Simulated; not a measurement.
# Cs3GaF6: a trial structure relaxed, part 2 of 3

Aim: relax Cs3GaF6 from this start, structure reported for this formula (Fm-3m, No. 225), and see where it ends.

DFT r2SCAN, scalar-relativistic, plane waves, PAW.

**3. Relaxing cell and atoms**

input.yaml reads:

```yaml
crystal:
  lattice:
    - [0.0, 4.7239, 4.7239]
    - [4.7239, 0.0, 4.7239]
    - [4.7239, 4.7239, 0.0]
  atoms:
    - { symbol: Cs, position: [0.75, 0.75, 0.75] }
    - { symbol: Cs, position: [0.25, 0.25, 0.25] }
    - { symbol: Cs, position: [0.0, 0.0, 0.0] }
    - { symbol: Ga, position: [0.5, 0.5, 0.5] }
    - { symbol: F, position: [0.2965, 0.7035, 0.7035] }
    - { symbol: F, position: [0.7035, 0.2965, 0.7035] }
    - { symbol: F, position: [0.7035, 0.2965, 0.2965] }
    - { symbol: F, position: [0.2965, 0.7035, 0.2965] }
    - { symbol: F, position: [0.7035, 0.7035, 0.2965] }
    - { symbol: F, position: [0.2965, 0.2965, 0.7035] }
basis:
  ecutwfc: 500
kpoints:
  mp_grid: { grid: [4, 4, 4] }
hamiltonian:
  xc: r2scan
scf:
  occupations: { method: gaussian, width: 0.02 }
output:
  forces: true
  stress: true
  eigenvalues: true
relax:
  adjacent_minimum: "off"
  f_tol: 0.01
  max_steps: 80
  cell: { stress_tol: 0.05 }
```

The run is started by

```
$ dft run input.yaml --threads 1 --pin off --max-ram 2560MiB --backend cpu --events-out ev --progress --plain --runs-dir out
```

Output:

```text
Warning: RAYON_NUM_THREADS=1 ignored (pool sized by the plan → 1); use --threads N
Engine: dft, aarch64-unknown-linux-gnu
Pseudopotentials: kind: paw
Pseudopotential: Cs, paw, valence charge 9, recommended cutoff 500 eV (meta_gga), Cs.paw
Pseudopotential: Ga, paw, valence charge 13, recommended cutoff 500 eV (meta_gga), Ga.paw
Pseudopotential: F, paw, valence charge 7, recommended cutoff 500 eV (meta_gga), F.paw
Functional definition: r2SCAN
  parameter k0 = 0.174
  parameter k1 = 0.065
  parameter a1 = 4.9479
  exchange = r2scan_x(k0 = k0, k1 = k1, a1 = a1)
  correlation = r2scan_c
Crystal: 10 atoms, lattice volume = 210.830 Å³
Basis set: ecut = 500 eV, 5329 PW (Γ), exchange–correlation on 200×200×200 points (64 copies of the dense FFT grid, shifted against one another)
Bands: 51, of which v1, the nominal top of the filled ones, is band 41 counted from 1 (40 counted from 0)
Symmetry: 48 space group operations
Space group: Fm-3m (ITA 225), of the structure as read, at distance tolerance 6.0e-5 Å
k-points: 8 of 64
Non-local potential: Cs, projectors of the file, l = 0: 3, l = 1: 2, l = 2: 2, l = 3: 2
Non-local potential: Ga, projectors of the file, l = 0: 2, l = 1: 2, l = 2: 3, l = 3: 1
Non-local potential: F, projectors of the file, l = 0: 2, l = 1: 2, l = 2: 1
PAW form: soft (Blöchl's): semilocal exchange-correlation on the pseudo side does not see the compensation charge
PAW frozen core: Cs, regenerated for the run's functional (the file was generated under x = pbe(κ = 0.804, μ = 0.2195149727645171), c = pbe(β = 0.06672455060314922))
PAW frozen core: Ga, regenerated for the run's functional (the file was generated under x = pbe(κ = 0.804, μ = 0.2195149727645171), c = pbe(β = 0.06672455060314922))
PAW frozen core: F, regenerated for the run's functional (the file was generated under x = pbe(κ = 0.804, μ = 0.2195149727645171), c = pbe(β = 0.06672455060314922))
PAW one-centre angular grid: Cs, 302 points (default); XC on 160 Gauss nodes
PAW one-centre angular grid: Ga, 590 points (default); XC on 160 Gauss nodes
PAW one-centre angular grid: F, 302 points (default); XC on 160 Gauss nodes
Initial density: superposition of atomic densities (neutral atoms: chi_scale 0, normalization atom), corrected by the library's trained network
Initial wavefunctions: pseudopotential atomic-orbital guess
Functional: x = r2scan, c = r2scan; τ floored in thin density (d = 2e-4 eV/Å³)
SCF iter   1: F=—  HF=-25719.384790 eV  |F-HF|=—  |Δ(HF+E_count)|=         —  Δρ=8.27e-3  dr2=1.20e-1  dr2_τ=1.85e-1  ethr=1.77e-3  ⟨swp⟩=9.2  Hψ=1873  notcnv=0
preconditioner: auto → Resta (q_TF=auto, 2.331 Å⁻¹)  ε∞=2.9  [insulator: Δε(μ)=7.083 eV  Ē_g=16.834 eV  σ=0.020 eV  W_gap=1.00  n_scr=58 (ndim 8)  ℏωp=23.2 eV  f_vac=0.077  D(μ)=0.00/eV (n_scr^D=0)  ε∞_Penn≈2.9]
SCF iter   2: F=—  HF=-25719.527024 eV  |F-HF|=—  |Δ(HF+E_count)|=   1.42e-1  Δρ=3.54e-3  dr2=1.42e-2  dr2_τ=2.18e-3  ethr=1.47e-4  ⟨swp⟩=3.0  Hψ=898  notcnv=0  defer=17
SCF iter   3: F=—  HF=-25719.524455 eV  |F-HF|=—  |Δ(HF+E_count)|=   2.57e-3  Δρ=1.38e-3  dr2=2.59e-3  dr2_τ=2.76e-4  ethr=1.74e-5  ⟨swp⟩=2.1  Hψ=668  notcnv=0  defer=17
SCF iter   4: F=—  HF=-25719.523711 eV  |F-HF|=—  |Δ(HF+E_count)|=   7.45e-4  Δρ=2.04e-4  dr2=5.62e-5  dr2_τ=9.48e-6  ethr=3.16e-6  ⟨swp⟩=2.0  Hψ=680  notcnv=0  defer=17
SCF iter   5: F=—  HF=-25719.523609 eV  |F-HF|=—  |Δ(HF+E_count)|=   1.01e-4  Δρ=9.26e-5  dr2=1.07e-5  dr2_τ=1.03e-6  ethr=6.85e-8  ⟨swp⟩=2.0  Hψ=682  notcnv=0  defer=17
SCF iter   6: F=—  HF=-25719.523606 eV  |F-HF|=—  |Δ(HF+E_count)|=   3.63e-6  Δρ=2.78e-5  dr2=1.32e-6  dr2_τ=1.30e-7  ethr=1.31e-8  ⟨swp⟩=2.0  Hψ=654  notcnv=0  defer=17
SCF iter   7: F=—  HF=-25719.523606 eV  |F-HF|=—  |Δ(HF+E_count)|=   7.17e-7  Δρ=1.05e-5  dr2=1.98e-7  dr2_τ=1.27e-8  ethr=1.61e-9  ⟨swp⟩=2.0  Hψ=711  notcnv=0  defer=17
SCF iter   8: F=-25719.523607 eV  HF=-25719.523607 eV  |F-HF|=9.39e-10  |Δ(HF+E_count)|=   3.46e-8  Δρ=2.06e-6  dr2=7.69e-9  dr2_τ=4.09e-10  ethr=1.22e-10  ⟨swp⟩=10.8  Hψ=1795  notcnv=0
SCF 1 converged in 8 iterations: F = -25719.523607 eV  dr2 = 7.69e-9
relax step   1: F+E_penalty+E_count = -25719.52360653 eV  Δ(F+E_penalty+E_count) = +0.000e0 eV  max|allowed force component| = 3.542e-1 eV/Å  Δτ_max = 0.0000 Å  P = -1.218 GPa  Ω = 210.830 Å³  (8 SCF iters, dr2 threshold 1.00e-7 eV, accepted)
Crystal: 10 atoms, lattice volume = 208.612 Å³
Basis set: ecut = 500 eV, 5209 PW (Γ), exchange–correlation on 200×200×200 points (64 copies of the dense FFT grid, shifted against one another)
Initial density: handed on by an earlier stage of this run
Initial wavefunctions: those handed on with the density
iter 1 solved again at ethr=2.06e-6 eV; its pass at ethr=3.10e-3 eV (dr2=1.69e-3 eV) is discarded
SCF iter   1: F=—  HF=-25719.538666 eV  |F-HF|=—  |Δ(HF+E_count)|=         —  Δρ=1.14e-3  dr2=1.50e-3  dr2_τ=1.70e-2  ethr=2.06e-6  ⟨swp⟩=2.9  Hψ=1802  notcnv=0
preconditioner: auto → Resta (q_TF=auto, 2.335 Å⁻¹)  ε∞=2.9  [insulator: Δε(μ)=6.944 eV  Ē_g=16.690 eV  σ=0.020 eV  W_gap=1.00  n_scr=58 (ndim 8)  ℏωp=23.3 eV  f_vac=0.076  D(μ)=0.00/eV (n_scr^D=0)  ε∞_Penn≈2.9]
SCF iter   2: F=—  HF=-25719.545833 eV  |F-HF|=—  |Δ(HF+E_count)|=   7.17e-3  Δρ=5.44e-4  dr2=3.91e-4  dr2_τ=3.77e-5  ethr=1.83e-6  ⟨swp⟩=2.1  Hψ=817  notcnv=0
SCF iter   3: F=—  HF=-25719.545632 eV  |F-HF|=—  |Δ(HF+E_count)|=   2.01e-4  Δρ=2.21e-4  dr2=9.52e-5  dr2_τ=5.79e-6  ethr=4.77e-7  ⟨swp⟩=2.0  Hψ=637  notcnv=0
SCF iter   4: F=—  HF=-25719.545610 eV  |F-HF|=—  |Δ(HF+E_count)|=   2.23e-5  Δρ=5.49e-5  dr2=5.25e-6  dr2_τ=3.61e-7  ethr=1.16e-7  ⟨swp⟩=2.0  Hψ=664  notcnv=0
SCF iter   5: F=-25719.545612 eV  HF=-25719.545612 eV  |F-HF|=3.98e-8  |Δ(HF+E_count)|=   2.04e-6  Δρ=2.67e-5  dr2=9.03e-7  dr2_τ=8.15e-8  ethr=1.22e-9  ⟨swp⟩=7.2  Hψ=1841  notcnv=0
SCF 2 converged in 5 iterations: F = -25719.545612 eV  dr2 = 9.03e-7
relax step   2: F+E_penalty+E_count = -25719.54561180 eV  Δ(F+E_penalty+E_count) = -2.201e-2 eV  max|allowed force component| = 1.717e-1 eV/Å  Δτ_max = 0.0057 Å  P = -0.527 GPa  Ω = 208.612 Å³  energy of the carried Pulay correction = +9.087e-4 eV  (5 SCF iters, dr2 threshold 1.00e-6 eV, accepted)
Crystal: 10 atoms, lattice volume = 207.862 Å³
iter 1 solved again at ethr=1.83e-6 eV; its pass at ethr=3.10e-3 eV (dr2=1.50e-3 eV) is discarded
SCF iter   1: F=—  HF=-25719.546057 eV  |F-HF|=—  |Δ(HF+E_count)|=         —  Δρ=1.48e-3  dr2=1.37e-3  dr2_τ=3.06e-2  ethr=1.83e-6  ⟨swp⟩=2.9  Hψ=1761  notcnv=0
preconditioner: auto → Resta (q_TF=auto, 2.336 Å⁻¹)  ε∞=3.0  [insulator: Δε(μ)=6.976 eV  Ē_g=16.688 eV  σ=0.020 eV  W_gap=1.00  n_scr=58 (ndim 8)  ℏωp=23.3 eV  f_vac=0.077  D(μ)=0.00/eV (n_scr^D=0)  ε∞_Penn≈3.0]
SCF iter   2: F=—  HF=-25719.551126 eV  |F-HF|=—  |Δ(HF+E_count)|=   5.07e-3  Δρ=6.46e-4  dr2=1.94e-4  dr2_τ=6.24e-5  ethr=1.67e-6  ⟨swp⟩=2.0  Hψ=816  notcnv=0
SCF iter   3: F=—  HF=-25719.551034 eV  |F-HF|=—  |Δ(HF+E_count)|=   9.18e-5  Δρ=2.58e-4  dr2=3.31e-5  dr2_τ=9.09e-6  ethr=2.37e-7  ⟨swp⟩=2.0  Hψ=637  notcnv=0
SCF iter   4: F=—  HF=-25719.551038 eV  |F-HF|=—  |Δ(HF+E_count)|=   4.41e-6  Δρ=3.83e-5  dr2=1.78e-6  dr2_τ=1.95e-7  ethr=4.04e-8  ⟨swp⟩=2.0  Hψ=664  notcnv=0
SCF iter   5: F=-25719.551038 eV  HF=-25719.551038 eV  |F-HF|=1.07e-8  |Δ(HF+E_count)|=   1.64e-7  Δρ=1.26e-5  dr2=3.51e-7  dr2_τ=1.97e-8  ethr=1.22e-9  ⟨swp⟩=6.4  Hψ=1791  notcnv=0
SCF 3 converged in 5 iterations: F = -25719.551038 eV  dr2 = 3.51e-7
relax step   3: F+E_penalty+E_count = -25719.55103833 eV  Δ(F+E_penalty+E_count) = -5.427e-3 eV  max|allowed force component| = 3.145e-2 eV/Å  Δτ_max = 0.0089 Å  P = -0.026 GPa  Ω = 207.862 Å³  energy of the carried Pulay correction = +1.219e-3 eV  (5 SCF iters, dr2 threshold 1.00e-6 eV, accepted)
Crystal: 10 atoms, lattice volume = 206.880 Å³
iter 1 solved again at ethr=7.03e-7 eV; its pass at ethr=3.10e-3 eV (dr2=5.76e-4 eV) is discarded
SCF iter   1: F=—  HF=-25719.549770 eV  |F-HF|=—  |Δ(HF+E_count)|=         —  Δρ=7.31e-4  dr2=6.12e-4  dr2_τ=5.99e-3  ethr=7.03e-7  ⟨swp⟩=2.1  Hψ=1732  notcnv=0
preconditioner: auto → Resta (q_TF=auto, 2.338 Å⁻¹)  ε∞=3.0  [insulator: Δε(μ)=6.985 eV  Ē_g=16.711 eV  σ=0.020 eV  W_gap=1.00  n_scr=58 (ndim 8)  ℏωp=23.4 eV  f_vac=0.075  D(μ)=0.00/eV (n_scr^D=0)  ε∞_Penn≈3.0]
SCF iter   2: F=—  HF=-25719.551695 eV  |F-HF|=—  |Δ(HF+E_count)|=   1.92e-3  Δρ=3.23e-4  dr2=7.35e-5  dr2_τ=1.72e-5  ethr=7.03e-7  ⟨swp⟩=2.0  Hψ=816  notcnv=0
SCF iter   3: F=—  HF=-25719.551694 eV  |F-HF|=—  |Δ(HF+E_count)|=   3.66e-7  Δρ=1.57e-4  dr2=2.22e-5  dr2_τ=3.00e-6  ethr=8.96e-8  ⟨swp⟩=2.0  Hψ=736  notcnv=0
SCF iter   4: F=—  HF=-25719.551581 eV  |F-HF|=—  |Δ(HF+E_count)|=   1.14e-4  Δρ=2.16e-5  dr2=8.12e-7  dr2_τ=4.47e-8  ethr=2.71e-8  ⟨swp⟩=2.0  Hψ=640  notcnv=0
SCF iter   5: F=—  HF=-25719.551581 eV  |F-HF|=—  |Δ(HF+E_count)|=   2.39e-7  Δρ=7.22e-6  dr2=7.24e-8  dr2_τ=8.37e-9  ethr=9.90e-10  ⟨swp⟩=2.0  Hψ=651  notcnv=0
SCF iter   6: F=-25719.551581 eV  HF=-25719.551581 eV  |F-HF|=2.10e-9  |Δ(HF+E_count)|=   1.82e-8  Δρ=2.93e-6  dr2=9.18e-9  dr2_τ=1.77e-9  ethr=7.54e-11  ⟨swp⟩=6.8  Hψ=1541  notcnv=0
SCF 4 converged in 6 iterations: F = -25719.551581 eV  dr2 = 9.18e-9
relax step   4: F+E_penalty+E_count = -25719.55158101 eV  Δ(F+E_penalty+E_count) = -5.427e-4 eV  max|allowed force component| = 7.208e-3 eV/Å  Δτ_max = 0.0038 Å  P = +0.074 GPa  Ω = 206.880 Å³  energy of the carried Pulay correction = +1.629e-3 eV  (6 SCF iters, dr2 threshold 6.18e-8 eV, accepted)
Crystal: 10 atoms, lattice volume = 207.381 Å³
iter 1 solved again at ethr=1.33e-7 eV; its pass at ethr=3.10e-3 eV (dr2=1.09e-4 eV) is discarded
SCF iter   1: F=—  HF=-25719.551121 eV  |F-HF|=—  |Δ(HF+E_count)|=         —  Δρ=2.84e-4  dr2=1.16e-4  dr2_τ=8.10e-4  ethr=1.33e-7  ⟨swp⟩=2.2  Hψ=1667  notcnv=0
preconditioner: auto → Resta (q_TF=auto, 2.337 Å⁻¹)  ε∞=3.0  [insulator: Δε(μ)=6.977 eV  Ē_g=16.692 eV  σ=0.020 eV  W_gap=1.00  n_scr=58 (ndim 8)  ℏωp=23.3 eV  f_vac=0.076  D(μ)=0.00/eV (n_scr^D=0)  ε∞_Penn≈3.0]
SCF iter   2: F=—  HF=-25719.551639 eV  |F-HF|=—  |Δ(HF+E_count)|=   5.18e-4  Δρ=1.31e-4  dr2=1.67e-5  dr2_τ=2.74e-6  ethr=1.33e-7  ⟨swp⟩=2.0  Hψ=814  notcnv=0
SCF iter   3: F=—  HF=-25719.551636 eV  |F-HF|=—  |Δ(HF+E_count)|=   3.32e-6  Δρ=6.11e-5  dr2=5.18e-6  dr2_τ=4.43e-7  ethr=2.04e-8  ⟨swp⟩=2.2  Hψ=738  notcnv=0
SCF iter   4: F=—  HF=-25719.551512 eV  |F-HF|=—  |Δ(HF+E_count)|=   1.24e-4  Δρ=1.05e-5  dr2=1.83e-7  dr2_τ=9.58e-9  ethr=6.31e-9  ⟨swp⟩=2.0  Hψ=642  notcnv=0
SCF iter   5: F=—  HF=-25719.551512 eV  |F-HF|=—  |Δ(HF+E_count)|=   7.89e-8  Δρ=3.49e-6  dr2=1.70e-8  dr2_τ=2.14e-9  ethr=2.23e-10  ⟨swp⟩=2.0  Hψ=671  notcnv=0
SCF iter   6: F=-25719.551512 eV  HF=-25719.551512 eV  |F-HF|=1.42e-10  |Δ(HF+E_count)|=   2.91e-9  Δρ=1.22e-6  dr2=2.01e-9  dr2_τ=3.82e-10  ethr=1.65e-11  ⟨swp⟩=5.6  Hψ=1484  notcnv=0
SCF 5 converged in 6 iterations: F = -25719.551512 eV  dr2 = 2.01e-9
relax step   5: F+E_penalty+E_count = -25719.55151243 eV  Δ(F+E_penalty+E_count) = +6.858e-5 eV  max|allowed force component| = 4.228e-4 eV/Å  Δτ_max = 0.0013 Å  P = -0.002 GPa  Ω = 207.381 Å³  energy of the carried Pulay correction = +1.420e-3 eV  (6 SCF iters, dr2 threshold 1.35e-8 eV, accepted)
Initial wavefunctions: pseudopotential atomic-orbital guess (no wavefunctions were taken with the density)
iter 1 solved again at ethr=1.94e-7 eV; its pass at ethr=3.10e-3 eV (dr2=1.59e-4 eV) is discarded
SCF iter   1: F=—  HF=-25719.550116 eV  |F-HF|=—  |Δ(HF+E_count)|=         —  Δρ=5.32e-5  dr2=6.32e-7  dr2_τ=1.96e-6  ethr=1.94e-7  ⟨swp⟩=3.1  Hψ=3068  notcnv=0
preconditioner: auto → Resta (q_TF=auto, 2.337 Å⁻¹)  ε∞=3.0  [insulator: Δε(μ)=6.977 eV  Ē_g=16.695 eV  σ=0.020 eV  W_gap=1.00  n_scr=58 (ndim 8)  ℏωp=23.3 eV  f_vac=0.076  D(μ)=0.00/eV (n_scr^D=0)  ε∞_Penn≈3.0]
SCF iter   2: F=—  HF=-25719.549996 eV  |F-HF|=—  |Δ(HF+E_count)|=   1.20e-4  Δρ=2.70e-5  dr2=2.07e-7  dr2_τ=2.63e-7  ethr=7.71e-10  ⟨swp⟩=2.0  Hψ=735  notcnv=0
SCF iter   3: F=—  HF=-25719.549996 eV  |F-HF|=—  |Δ(HF+E_count)|=   3.12e-7  Δρ=6.31e-6  dr2=1.48e-8  dr2_τ=1.34e-8  ethr=2.53e-10  ⟨swp⟩=2.0  Hψ=736  notcnv=0
SCF iter   4: F=—  HF=-25719.549996 eV  |F-HF|=—  |Δ(HF+E_count)|=   5.37e-9  Δρ=4.03e-7  dr2=2.00e-10  dr2_τ=2.88e-11  ethr=1.80e-11  ⟨swp⟩=2.0  Hψ=736  notcnv=0
SCF iter   5: F=-25719.549996 eV  HF=-25719.549996 eV  |F-HF|=2.55e-11  |Δ(HF+E_count)|=  2.44e-10  Δρ=1.87e-7  dr2=3.65e-11  dr2_τ=4.23e-12  ethr=1.00e-12  ⟨swp⟩=6.0  Hψ=1549  notcnv=0
SCF 6 converged in 5 iterations: F = -25719.549996 eV  dr2 = 3.65e-11
relax step   6: F+E_penalty+E_count = -25719.54999609 eV  Δ(F+E_penalty+E_count) = +1.516e-3 eV  max|allowed force component| = 3.719e-4 eV/Å  Δτ_max = 0.0000 Å  P = +0.005 GPa  Ω = 207.381 Å³  stress off target by 5.22e-3 GPa  SCF on the basis re-selected at this cell (its energy is not comparable with the rows above)  (5 SCF iters)
basis re-selected at this cell: Δ(F+E_penalty+E_count) = +1.516e-3 eV, ΔP = +0.007 GPa vs the last step (what re-selecting the basis moved, of the pressure what is left beyond the Pulay correction that the steps carried, after the strain that the cell walked since its last selection, with what the two solves' SCF thresholds leave and, on support functions, any second-order correction that the steps lacked; it is no measure of the basis error at this ecutwfc). This SCF's stress stands 5.22e-3 GPa from its target on what of the cell is left free (relax.cell.stress_tol is 5.00e-2 GPa) and its largest allowed force component is 3.72e-4 eV/Å (relax.f_tol is 1.00e-2 eV/Å): within both
SCF converged after 5 iterations
Free energy (F): -25719.549996 eV
Harris-Foulkes:  -25719.549996 eV  (|F-HF|=2.55e-11)
Internal energy: -25719.549996 eV  (E = F + TS)
E sigma→0 (E₀):  -25719.549996 eV
Fermi energy:    5.400125 eV
--- Per-component energies (eV) ---
  E_band       = -434.619251
  E_kinetic    = 1796.094286
  E_local      = -8106.432999  (includes V_loc(G=0)·N_el)
  E_nonlocal   = 963.824971
  E_hartree    = 3467.665494
  E_xc         = -1027.863052
  E_vxc        = -1173.759672  (∫ρ·V_xc dr)
  E_paw        = -18515.658424  (= ΣΔE_a)
  E_vpaw       = -924.515884  (= ΣTr[D̂ρ^β])
  E_aug_tail   = 0.006185  (compensation charges beyond the density's cutoff)
  E_vtau       = 74.832629  (kinetic-family band-sum trace: ∫τ·v_τ [+ j·A + Jᵃ·Aᵃ] dr)
  E_ewald      = -4296.494676
  E_core_change = -0.691781  (= ΣΔE_core)
  E_smearing   = -0.000000  (= −TS)
  E_closure    = 0.000000  (closes the sum)
  Σ components = -25719.549996   (vs F -25719.549996, Δ=0.00e0)
--- Forces (eV/Å), atoms counted from 1 ---
  atom   1  Cs     0.00000000     0.00000000     0.00000000
  atom   2  Cs    -0.00000000    -0.00000000    -0.00000000
  atom   3  Cs    -0.00000000    -0.00000000    -0.00000000
  atom   4  Ga     0.00000000    -0.00000000    -0.00000000
  atom   5  F     -0.00037187    -0.00000000    -0.00000000
  atom   6  F     -0.00000000    -0.00037187    -0.00000000
  atom   7  F      0.00037187    -0.00000000     0.00000000
  atom   8  F      0.00000000     0.00037187     0.00000000
  atom   9  F      0.00000000     0.00000000    -0.00037187
  atom  10  F      0.00000000    -0.00000000     0.00037187
  max |Σ_I F_I| component: 1.41e-18 eV/Å
--- Stress (GPa, compression-positive) ---
        0.005217      -0.000000      -0.000000
       -0.000000       0.005217      -0.000000
       -0.000000       0.000000       0.005217
  P = ⅓ Tr σ = 0.0052 GPa (0.052 kbar)
--- Band table (eV; the first three rows and the last of 8) ---
  k-point 0: bands = ["-19.3890", "-18.8272", "-18.8272", "-18.8272", "-18.7344", "-18.7344", "-16.5327", "-16.5127", "-15.8189", "-8.8467", "-8.8467", "-8.8467", "-8.8359", "-8.8359", "-3.3200", "-3.3200", "-3.3200", "-3.2940", "-3.2940", "-3.2940", "-2.4907", "-2.4907", "-2.4907", "-2.3137", "0.1591", "0.1591", "0.1591", "0.8208", "0.8208", "0.8208", "1.2617", "1.2617", "1.3025", "1.3025", "1.3025", "1.4790", "1.4790", "1.4790", "1.8323", "1.8323", "1.8323", "8.8886", "10.1502", "10.1502", "11.4626", "11.4626", "11.4626", "11.4981", "11.4981", "11.4981", "12.8101"]
  k-point 1: bands = ["-19.3644", "-18.8550", "-18.8239", "-18.8239", "-18.7381", "-18.7381", "-16.5316", "-16.5194", "-15.8147", "-8.8465", "-8.8465", "-8.8459", "-8.8396", "-8.8396", "-3.4048", "-3.3396", "-3.3396", "-3.1809", "-3.1809", "-3.0463", "-2.8989", "-2.4530", "-2.4530", "-1.7319", "-0.2060", "-0.2060", "-0.0778", "0.6819", "0.7678", "0.7678", "1.2746", "1.2746", "1.3233", "1.3257", "1.3762", "1.3762", "1.6337", "1.6337", "1.8090", "1.8352", "1.8352", "9.5305", "10.5343", "10.5343", "11.0317", "11.2333", "11.2333", "11.8249", "11.8870", "11.8870", "12.7357"]
  k-point 2: bands = ["-19.3369", "-18.8856", "-18.8203", "-18.8203", "-18.7421", "-18.7421", "-16.5293", "-16.5276", "-15.8100", "-8.8464", "-8.8464", "-8.8452", "-8.8430", "-8.8430", "-3.4578", "-3.3193", "-3.3193", "-3.1090", "-3.1090", "-3.0048", "-2.8704", "-2.4000", "-2.4000", "-1.2572", "-0.5050", "-0.5001", "-0.5001", "0.5680", "0.7131", "0.7131", "1.1970", "1.2429", "1.2429", "1.3465", "1.3850", "1.3850", "1.7421", "1.7421", "1.7835", "1.9116", "1.9116", "10.7161", "10.8231", "11.1148", "11.1148", "11.1235", "11.5111", "11.5111", "11.5962", "11.5962", "12.5888"]
  k-point 7: bands = ["-19.3274", "-18.8505", "-18.8339", "-18.8339", "-18.7628", "-18.7390", "-16.5307", "-16.5307", "-15.8115", "-8.8458", "-8.8455", "-8.8455", "-8.8408", "-8.8321", "-3.4662", "-3.2408", "-3.2408", "-3.1731", "-2.9059", "-2.8854", "-2.7020", "-2.6218", "-2.6218", "-1.8261", "-0.5224", "-0.0954", "-0.0954", "0.5721", "0.5721", "0.6620", "1.2455", "1.2455", "1.2678", "1.3368", "1.4205", "1.4962", "1.4962", "1.6852", "1.7085", "1.8119", "1.8119", "10.4981", "10.4981", "10.6060", "11.2350", "11.4162", "11.7521", "11.7521", "12.1074", "12.1074", "12.6867"]
--- Relaxed structure (5 steps of the walk, 5 accepted, 1 SCFs on fresh bases) ---
  F+E_penalty+E_count = -25719.54999609 eV   max|allowed force component| = 3.719e-4 eV/Å   (the final SCF, on the basis selected at the relaxed cell)
  cell:  # Å, volume = 207.3812 Å³
    - [1.926687549938645e-34, 4.698001352278885, 4.698001352278885]
    - [4.698001352278885, 2.1382117680737565e-50, 4.698001352278885]
    - [4.698001352278885, 4.698001352278885, -6.846906169203448e-35]
  atoms:
    - { symbol: Cs, position: [0.7499999999999999, 0.7499999999999999, 0.7499999999999999] }
    - { symbol: Cs, position: [0.25, 0.25, 0.25] }
    - { symbol: Cs, position: [1.3311824129248986e-19, -3.2131989277497644e-20, -2.2951420912498276e-20] }
    - { symbol: Ga, position: [0.5, 0.5, 0.5] }
    - { symbol: F, position: [0.2977775993612902, 0.7022224006387098, 0.7022224006387097] }
    - { symbol: F, position: [0.7022224006387098, 0.2977775993612902, 0.7022224006387097] }
    - { symbol: F, position: [0.7022224006387098, 0.2977775993612902, 0.2977775993612902] }
    - { symbol: F, position: [0.2977775993612902, 0.7022224006387098, 0.2977775993612902] }
    - { symbol: F, position: [0.7022224006387098, 0.7022224006387098, 0.2977775993612902] }
    - { symbol: F, position: [0.2977775993612902, 0.2977775993612902, 0.7022224006387098] }
```

It took 68 s on 1 thread of Arm Neoverse V2, shared host; peak memory 1 GiB.

Relaxation path:

```csv
step,E - E(step 1) (eV/cell),largest force component (eV/Å),pressure (GPa),volume (Å³)
1,0.0000,0.3542,-1.22,210.83
2,-0.0220,0.1717,-0.53,208.61
3,-0.0274,0.0314,-0.03,207.86
4,-0.0280,0.0072,0.07,206.88
5,-0.0279,0.0004,0.00,207.38
6,-0.0264,0.0004,0.01,207.38
```

Step 1 is the start. Step 6 repeats the geometry before it on a plane-wave basis chosen anew for that cell, so its energy need not be comparable with the rows above.

Lengths and angles in the start's conventional setting:

|  | before | after | change |
| --- | --- | --- | --- |
| a (Å) | 9.448 | 9.396 | -0.5 % |
| b (Å) | 9.448 | 9.396 | -0.5 % |
| c (Å) | 9.448 | 9.396 | -0.5 % |
| volume (Å³/atom) | 21.08 | 20.74 | -1.6 % |
| shortest distance (Å) | 1.923 | 1.900 | -1.2 % |
| space group (0.01 Å) | Fm-3m | Fm-3m | same |

Forces and stress were held to the start's 48 operations: a distortion of lower symmetry was not tested.

(Continued in part 3 of 3.)
